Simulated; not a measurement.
# MoS2: stress in a strained cell, part 2 of 2

MoS2 is deformed so: zz strain of +3 %. What stress and forces result, by LAPW, PAW and all-electron datasets made for the crystal?

DFT LDA; a database cell (COD). «Crystal datasets» are all-electron PAW datasets made for this crystal.

### 5 Datasets made for this crystal

File input.yaml:

```yaml
crystal:
  lattice:
    - [3.1610016016, 0.0, 0.0]
    - [-1.5805008008, 2.7375076884, 0.0]
    - [0.0, 0.0, 12.66385]
  atoms:
    - { symbol: Mo, position: [0.3333333333, 0.6666666667, 0.25] }
    - { symbol: Mo, position: [0.6666666667, 0.3333333333, 0.75] }
    - { symbol: S, position: [0.3333333333, 0.6666666667, 0.6275] }
    - { symbol: S, position: [0.6666666667, 0.3333333333, 0.1275] }
    - { symbol: S, position: [0.3333333333, 0.6666666667, 0.8725] }
    - { symbol: S, position: [0.6666666667, 0.3333333333, 0.3725] }
kpoints:
  mp_grid: { grid: [10, 10, 3] }
scf:
  occupations: { method: fermi_dirac, width: 0.03 }
hamiltonian:
  xc: lda
  pseudopotentials: { kind: all_electron, datasets: crystal }
output:
  forces: true
  stress: true
  eigenvalues: true
  efg: { contact_densities: true }
```

On the command line:

```sh
dft run input.yaml --threads 2 --pin off --max-ram 8192MiB --backend cpu --events-out ev --progress --plain --runs-dir out
```

Standard output:

```text
hamiltonian.pseudopotentials.datasets: crystal makes datasets for this crystal and solves the spheres of its atoms anew in each pass: cutoff 280.0 eV, the density's 1120.0 eV; for an error of 0.50 meV an atom under PBE, 3.0 meV for the cell; an energy difference from a run of another recipe may be off by several times the error for the cell, under r2SCAN by more, where some 0.1 meV an atom stays at smaller errors; S in spheres of 1.080 Å, 6 of its electrons in bands; Mo in spheres of 1.312 Å, 14 of its electrons in bands
band count auto-derived: 37 (N_el = 52.0; filled up to band 26; 32 by the electrons, moments and atoms)
Mo: output.efg is read without spin–orbit coupling, which moves field gradients at and beside such atoms by some per cent and up to a factor of two; PAW files take it under magnetization.noncollinear and magnetization.spin_orbit
Engine: dft
Pseudopotentials: kind: all_electron
Pseudopotential: Mo, paw, valence charge 14, recommended cutoff 280 eV (normal), Koelling and Harmon's equation, gaussian nucleus
Pseudopotential: S, paw, valence charge 6, recommended cutoff 280 eV (normal), Koelling and Harmon's equation, gaussian nucleus
Functional definition: SPW92
  exchange = slater_x
  correlation = pw_c
Crystal: 6 atoms, lattice volume = 109.584 Å³
Basis set: ecut = 280 eV, 1205 PW (Γ)
Bands: 37, of which v1, the nominal top of the filled ones, is band 26 counted from 1 (25 counted from 0)
Symmetry: 24 space group operations
Space group: P63/mmc (ITA 194), of the structure as read, at distance tolerance 4.8e-5 Å
k-points: 28 of 300
Non-local potential: Mo, projectors of the file, l = 0: 2, l = 1: 2, l = 2: 2
Non-local potential: S, projectors of the file, l = 0: 1, l = 1: 1, l = 2: 2
PAW form: soft (Blöchl's): semilocal exchange-correlation on the pseudo side does not see the compensation charge
PAW one-centre angular grid: Mo, 590 points (default); XC on its mesh's 1867 points in the sphere
PAW one-centre angular grid: S, 110 points (default); XC on its mesh's 1909 points in the sphere
Initial density: superposition of atomic densities (neutral atoms: chi_scale 0, normalization atom)
Initial wavefunctions: pseudopotential atomic-orbital guess
Functional: x = slater, c = lda
iter 1 solved again at ethr=2.79e-2 eV; its pass at ethr=1.00e-1 eV (dr2=1.45e1 eV) is discarded
SCF iter   1: F=—  HF=-263459.579773 eV  |F-HF|=—  |Δ(HF+E_count)|=         —  Δρ=9.50e-2  dr2=1.47e1  ethr=2.79e-2  ⟨swp⟩=2.0  Hψ=5404  notcnv=0
preconditioner: auto → Resta (q_TF=auto, 2.410 Å⁻¹)  ε∞=5.5  [insulator: Δε(μ)=0.968 eV  Ē_g=10.076 eV  σ=0.030 eV  W_gap=1.00  n_scr=26 (ndim 8)  ℏωp=21.3 eV  f_vac=0.008  D(μ)=0.00/eV (n_scr^D=0)  ε∞_Penn≈5.5]
SCF iter   2: F=—  HF=-263456.764581 eV  |F-HF|=—  |Δ(HF+E_count)|=    2.82e0  Δρ=2.60e-2  dr2=1.47e0  ethr=2.79e-2  ⟨swp⟩=3.0  Hψ=2331  notcnv=0
SCF iter   3: F=—  HF=-263456.473696 eV  |F-HF|=—  |Δ(HF+E_count)|=   2.91e-1  Δρ=1.40e-2  dr2=2.60e-1  ethr=2.82e-3  ⟨swp⟩=3.3  Hψ=2219  notcnv=0  defer=1
SCF iter   4: F=—  HF=-263456.416975 eV  |F-HF|=—  |Δ(HF+E_count)|=   5.67e-2  Δρ=4.98e-3  dr2=4.55e-2  ethr=4.99e-4  ⟨swp⟩=4.1  Hψ=3183  notcnv=0  defer=9
SCF iter   5: F=—  HF=-263456.414171 eV  |F-HF|=—  |Δ(HF+E_count)|=   2.80e-3  Δρ=1.74e-3  dr2=4.98e-3  ethr=8.76e-5  ⟨swp⟩=3.9  Hψ=2264  notcnv=0  defer=10
SCF iter   6: F=—  HF=-263456.416751 eV  |F-HF|=—  |Δ(HF+E_count)|=   2.58e-3  Δρ=6.18e-4  dr2=6.23e-4  ethr=9.58e-6  ⟨swp⟩=2.9  Hψ=2336  notcnv=0  defer=11
iter 7 solved again at ethr=9.73e-8 eV; its pass at ethr=1.20e-6 eV (dr2=5.06e-5 eV) is discarded
SCF iter   7: F=—  HF=-263456.416726 eV  |F-HF|=—  |Δ(HF+E_count)|=   2.53e-5  Δρ=1.83e-4  dr2=4.94e-5  ethr=9.73e-8  ⟨swp⟩=2.3  Hψ=3602  notcnv=0  defer=5
SCF iter   8: F=—  HF=-263456.416733 eV  |F-HF|=—  |Δ(HF+E_count)|=   6.42e-6  Δρ=3.63e-5  dr2=2.25e-6  ethr=9.51e-8  ⟨swp⟩=2.9  Hψ=1804  notcnv=0  defer=4
SCF iter   9: F=—  HF=-263456.416733 eV  |F-HF|=—  |Δ(HF+E_count)|=   6.55e-7  Δρ=1.59e-5  dr2=4.11e-7  ethr=4.34e-9  ⟨swp⟩=3.2  Hψ=2187  notcnv=0  defer=4
SCF iter  10: F=-263456.416733 eV  HF=-263456.416733 eV  |F-HF|=2.27e-9  |Δ(HF+E_count)|=   8.96e-9  Δρ=2.28e-6  dr2=6.48e-9  ethr=7.90e-10  ⟨swp⟩=2.4  Hψ=1783  notcnv=0  defer=4
SCF 1 converged in 10 iterations: F = -263456.416718 eV  dr2 = 6.48e-9
  Residual-converged pass: ⟨swp⟩=4.0  Hψ=2368  notcnv=0  max |occ|·‖R‖ = 6.4e-6 eV (tolerance 6.7e-6 eV)  dr2=5.54e-9  dr2_onsite=1.36e-9  max |Δocc| = 1.6e-12
SCF converged after 10 iterations
Free energy (F): -263456.416718 eV
Harris-Foulkes:  -263456.416718 eV  (|F-HF|=2.27e-9)
Internal energy: -263456.416718 eV  (E = F + TS)
E sigma→0 (E₀):  -263456.416718 eV
Past the cutoff: the bands carry plane waves up to 1.75 times it, of which those up to 1.5 times it add -0.000319 eV an atom, each by itself; the spheres take 0.000183 eV an atom off the energy for waves past 1.75 times it
By the cutoff:   a pressure is off by up to 0.006 GPa (1.2 times the spheres' own share and the shells' term, over an atom's volume, and 0.004 GPa: a bound that held against runs at twice the plane waves)
Past the cutoffs: a stress includes 0.0006 GPa for waves and charges beyond them, in addition to the slope of what the spheres take
In the spheres:  the bands' charges fall short by 1.3e-7 e at most (sound up to 1e-3)
Fermi energy:    12.001249 eV
--- Per-component energies (eV) ---
  The terms above E_closure are by the made datasets' own strengths, without shells solved beside the bands.
--- Forces (eV/Å), atoms counted from 1 ---
  atom   1  Mo     0.00000000     0.00000000    -0.00000000
  atom   2  Mo     0.00000000    -0.00000000     0.00000000
  atom   3  S      0.00000000     0.00000000     0.15192795
  atom   4  S      0.00000000    -0.00000000     0.15192795
  atom   5  S      0.00000000     0.00000000    -0.15192795
  atom   6  S      0.00000000    -0.00000000    -0.15192795
  max |Σ_I F_I| component: 4.63e-17 eV/Å
--- Stress (GPa, compression-positive) ---
       -4.122609       0.000000      -0.000000
        0.000000      -4.122609       0.000000
       -0.000000       0.000000      -2.855842
  P = ⅓ Tr σ = -3.7004 GPa (-37.004 kbar)
--- PAW observables at the nuclei: V_zz in 10²¹ V/m², potentials from the cell's mean, atoms counted from 1 ---
  atom   1  Mo V_zz =    -8.041091   η = 0.0000   by run symmetry: allowed
            electrostatic potential = -6346.999037 V   contact ρ = 592754.123492 e/Å³
  atom   2  Mo V_zz =    -8.041091   η = 0.0000   by run symmetry: allowed
            electrostatic potential = -6346.999037 V   contact ρ = 592754.123492 e/Å³
  atom   3  S  V_zz =    -5.629012   η = 0.0000   by run symmetry: allowed
            electrostatic potential = -1633.199456 V   contact ρ = 19625.555595 e/Å³
  atom   4  S  V_zz =    -5.629012   η = 0.0000   by run symmetry: allowed
            electrostatic potential = -1633.199456 V   contact ρ = 19625.555595 e/Å³
  atom   5  S  V_zz =    -5.629012   η = 0.0000   by run symmetry: allowed
            electrostatic potential = -1633.199456 V   contact ρ = 19625.555595 e/Å³
  atom   6  S  V_zz =    -5.629012   η = 0.0000   by run symmetry: allowed
            electrostatic potential = -1633.199456 V   contact ρ = 19625.555595 e/Å³
--- Band table (eV; the first three rows and the last of 28) ---
  k-point 0: bands = ["-49.7633", "-49.7633", "-23.9855", "-23.9854", "-23.7435", "-23.7435", "-23.7435", "-23.7435", "-3.3344", "-3.1501", "-2.0300", "-1.7135", "4.7573", "5.5789", "8.2098", "8.2344", "8.2344", "8.2420", "8.2420", "9.3699", "9.3699", "9.3983", "9.3983", "10.1977", "10.4421", "11.5222", "13.7167", "13.7167", "13.7336", "13.7336", "13.9578", "13.9578", "14.0733"]
  k-point 1: bands = ["-49.7633", "-49.7633", "-23.9855", "-23.9854", "-23.7435", "-23.7435", "-23.7435", "-23.7435", "-3.2948", "-3.2038", "-1.9445", "-1.7875", "4.9277", "5.3273", "8.2363", "8.2363", "8.2401", "8.2401", "8.6087", "9.3770", "9.3770", "9.3912", "9.3912", "9.4435", "11.0056", "11.3976", "13.7188", "13.7188", "13.7268", "13.7268", "13.9891", "13.9891", "14.0464"]
  k-point 2: bands = ["-49.7593", "-49.7593", "-23.9776", "-23.9775", "-23.7836", "-23.7836", "-23.7526", "-23.7526", "-3.1806", "-2.9978", "-1.9617", "-1.6594", "4.9300", "5.7462", "7.8871", "7.9066", "7.9226", "8.3920", "8.4048", "8.8017", "9.1327", "9.1656", "9.5363", "10.4456", "10.4503", "11.2688", "13.5303", "13.5786", "13.5991", "13.7749", "13.7773", "13.9127", "13.9598"]
  k-point 27: bands = ["-49.7168", "-49.7168", "-24.0679", "-24.0679", "-23.9774", "-23.9774", "-23.8935", "-23.8935", "-1.0555", "-1.0392", "-0.9715", "-0.9554", "5.4172", "5.4714", "5.9360", "5.9960", "6.9912", "7.0206", "7.2987", "7.3697", "7.9000", "8.0451", "8.8242", "8.9656", "10.7142", "10.7754", "12.7313", "12.7604", "13.7333", "14.1045", "14.3610", "14.4253", "15.6897"]
```

Wall time 10 s (2 threads of Intel Xeon Platinum 8375C at 2.90GHz (Ice Lake), shared host); peak memory 0.75 GiB.

Result: pressure -3.70 GPa; gap on the k mesh 1.02 eV; largest force 0.152 eV/Å; Vzz Mo1 -8.04 (η = 0.00), S3 -5.63 (η = 0.00) (10²¹ V/m²).

### 6 Side by side

Stress (GPa, compression positive):

| method | xx | yy | zz | yz | xz | xy |
| --- | --- | --- | --- | --- | --- | --- |
| LAPW | -4.12 | -4.12 | -2.85 | 0.00 | 0.00 | 0.00 |
| PAW | -4.17 | -4.17 | -2.90 | 0.00 | 0.00 | 0.00 |
| crystal datasets | -4.12 | -4.12 | -2.86 | 0.00 | 0.00 | 0.00 |

Forces (eV/Å):

| atom | LAPW x | LAPW y | LAPW z | PAW x | PAW y | PAW z | crystal datasets x | crystal datasets y | crystal datasets z |
| --- | --- | --- | --- | --- | --- | --- | --- | --- | --- |
| Mo1 | 0.000 | 0.000 | 0.000 | 0.000 | 0.000 | 0.000 | 0.000 | 0.000 | 0.000 |
| Mo2 | 0.000 | 0.000 | 0.000 | 0.000 | 0.000 | 0.000 | 0.000 | 0.000 | 0.000 |
| S3 | 0.000 | 0.000 | 0.152 | 0.000 | 0.000 | 0.157 | 0.000 | 0.000 | 0.152 |
| S4 | 0.000 | 0.000 | 0.152 | 0.000 | 0.000 | 0.157 | 0.000 | 0.000 | 0.152 |
| S5 | 0.000 | 0.000 | -0.152 | 0.000 | 0.000 | -0.157 | 0.000 | 0.000 | -0.152 |
| S6 | 0.000 | 0.000 | -0.152 | 0.000 | 0.000 | -0.157 | 0.000 | 0.000 | -0.152 |

| method | pressure (GPa) | gap on the k mesh (eV) | largest force (eV/Å) | Vzz Mo1 (10²¹ V/m²) | Vzz S3 (10²¹ V/m²) | SCF cycles, all passes |
| --- | --- | --- | --- | --- | --- | --- |
| LAPW | -3.70 | 1.02 | 0.152 | – | – | 10 |
| PAW | -3.75 | 1.01 | 0.157 | -7.93 | -5.62 | 7 |
| crystal datasets | -3.70 | 1.02 | 0.152 | -8.04 | -5.63 | 10 |

### 7 Outcome

What follows sums up all 2 parts.

| quantity | value |
| --- | --- |
| pressure | LAPW -3.70, PAW -3.75, crystal datasets -3.70 GPa |
| largest shear or deviatoric stress (LAPW) | 0.84 GPa |

What this shows: The largest part of the stress beyond the pressure is 0.84 GPa in size, in the zz component; the atoms are carried along and not relaxed. No run of the undeformed cell stands beside it, so the pressure holds what the given cell had before the change. PAW: stress within 0.05 GPa of LAPW, forces within 5 meV/Å. Crystal datasets: stress within 0.01 GPa of LAPW, forces within 1 meV/Å.
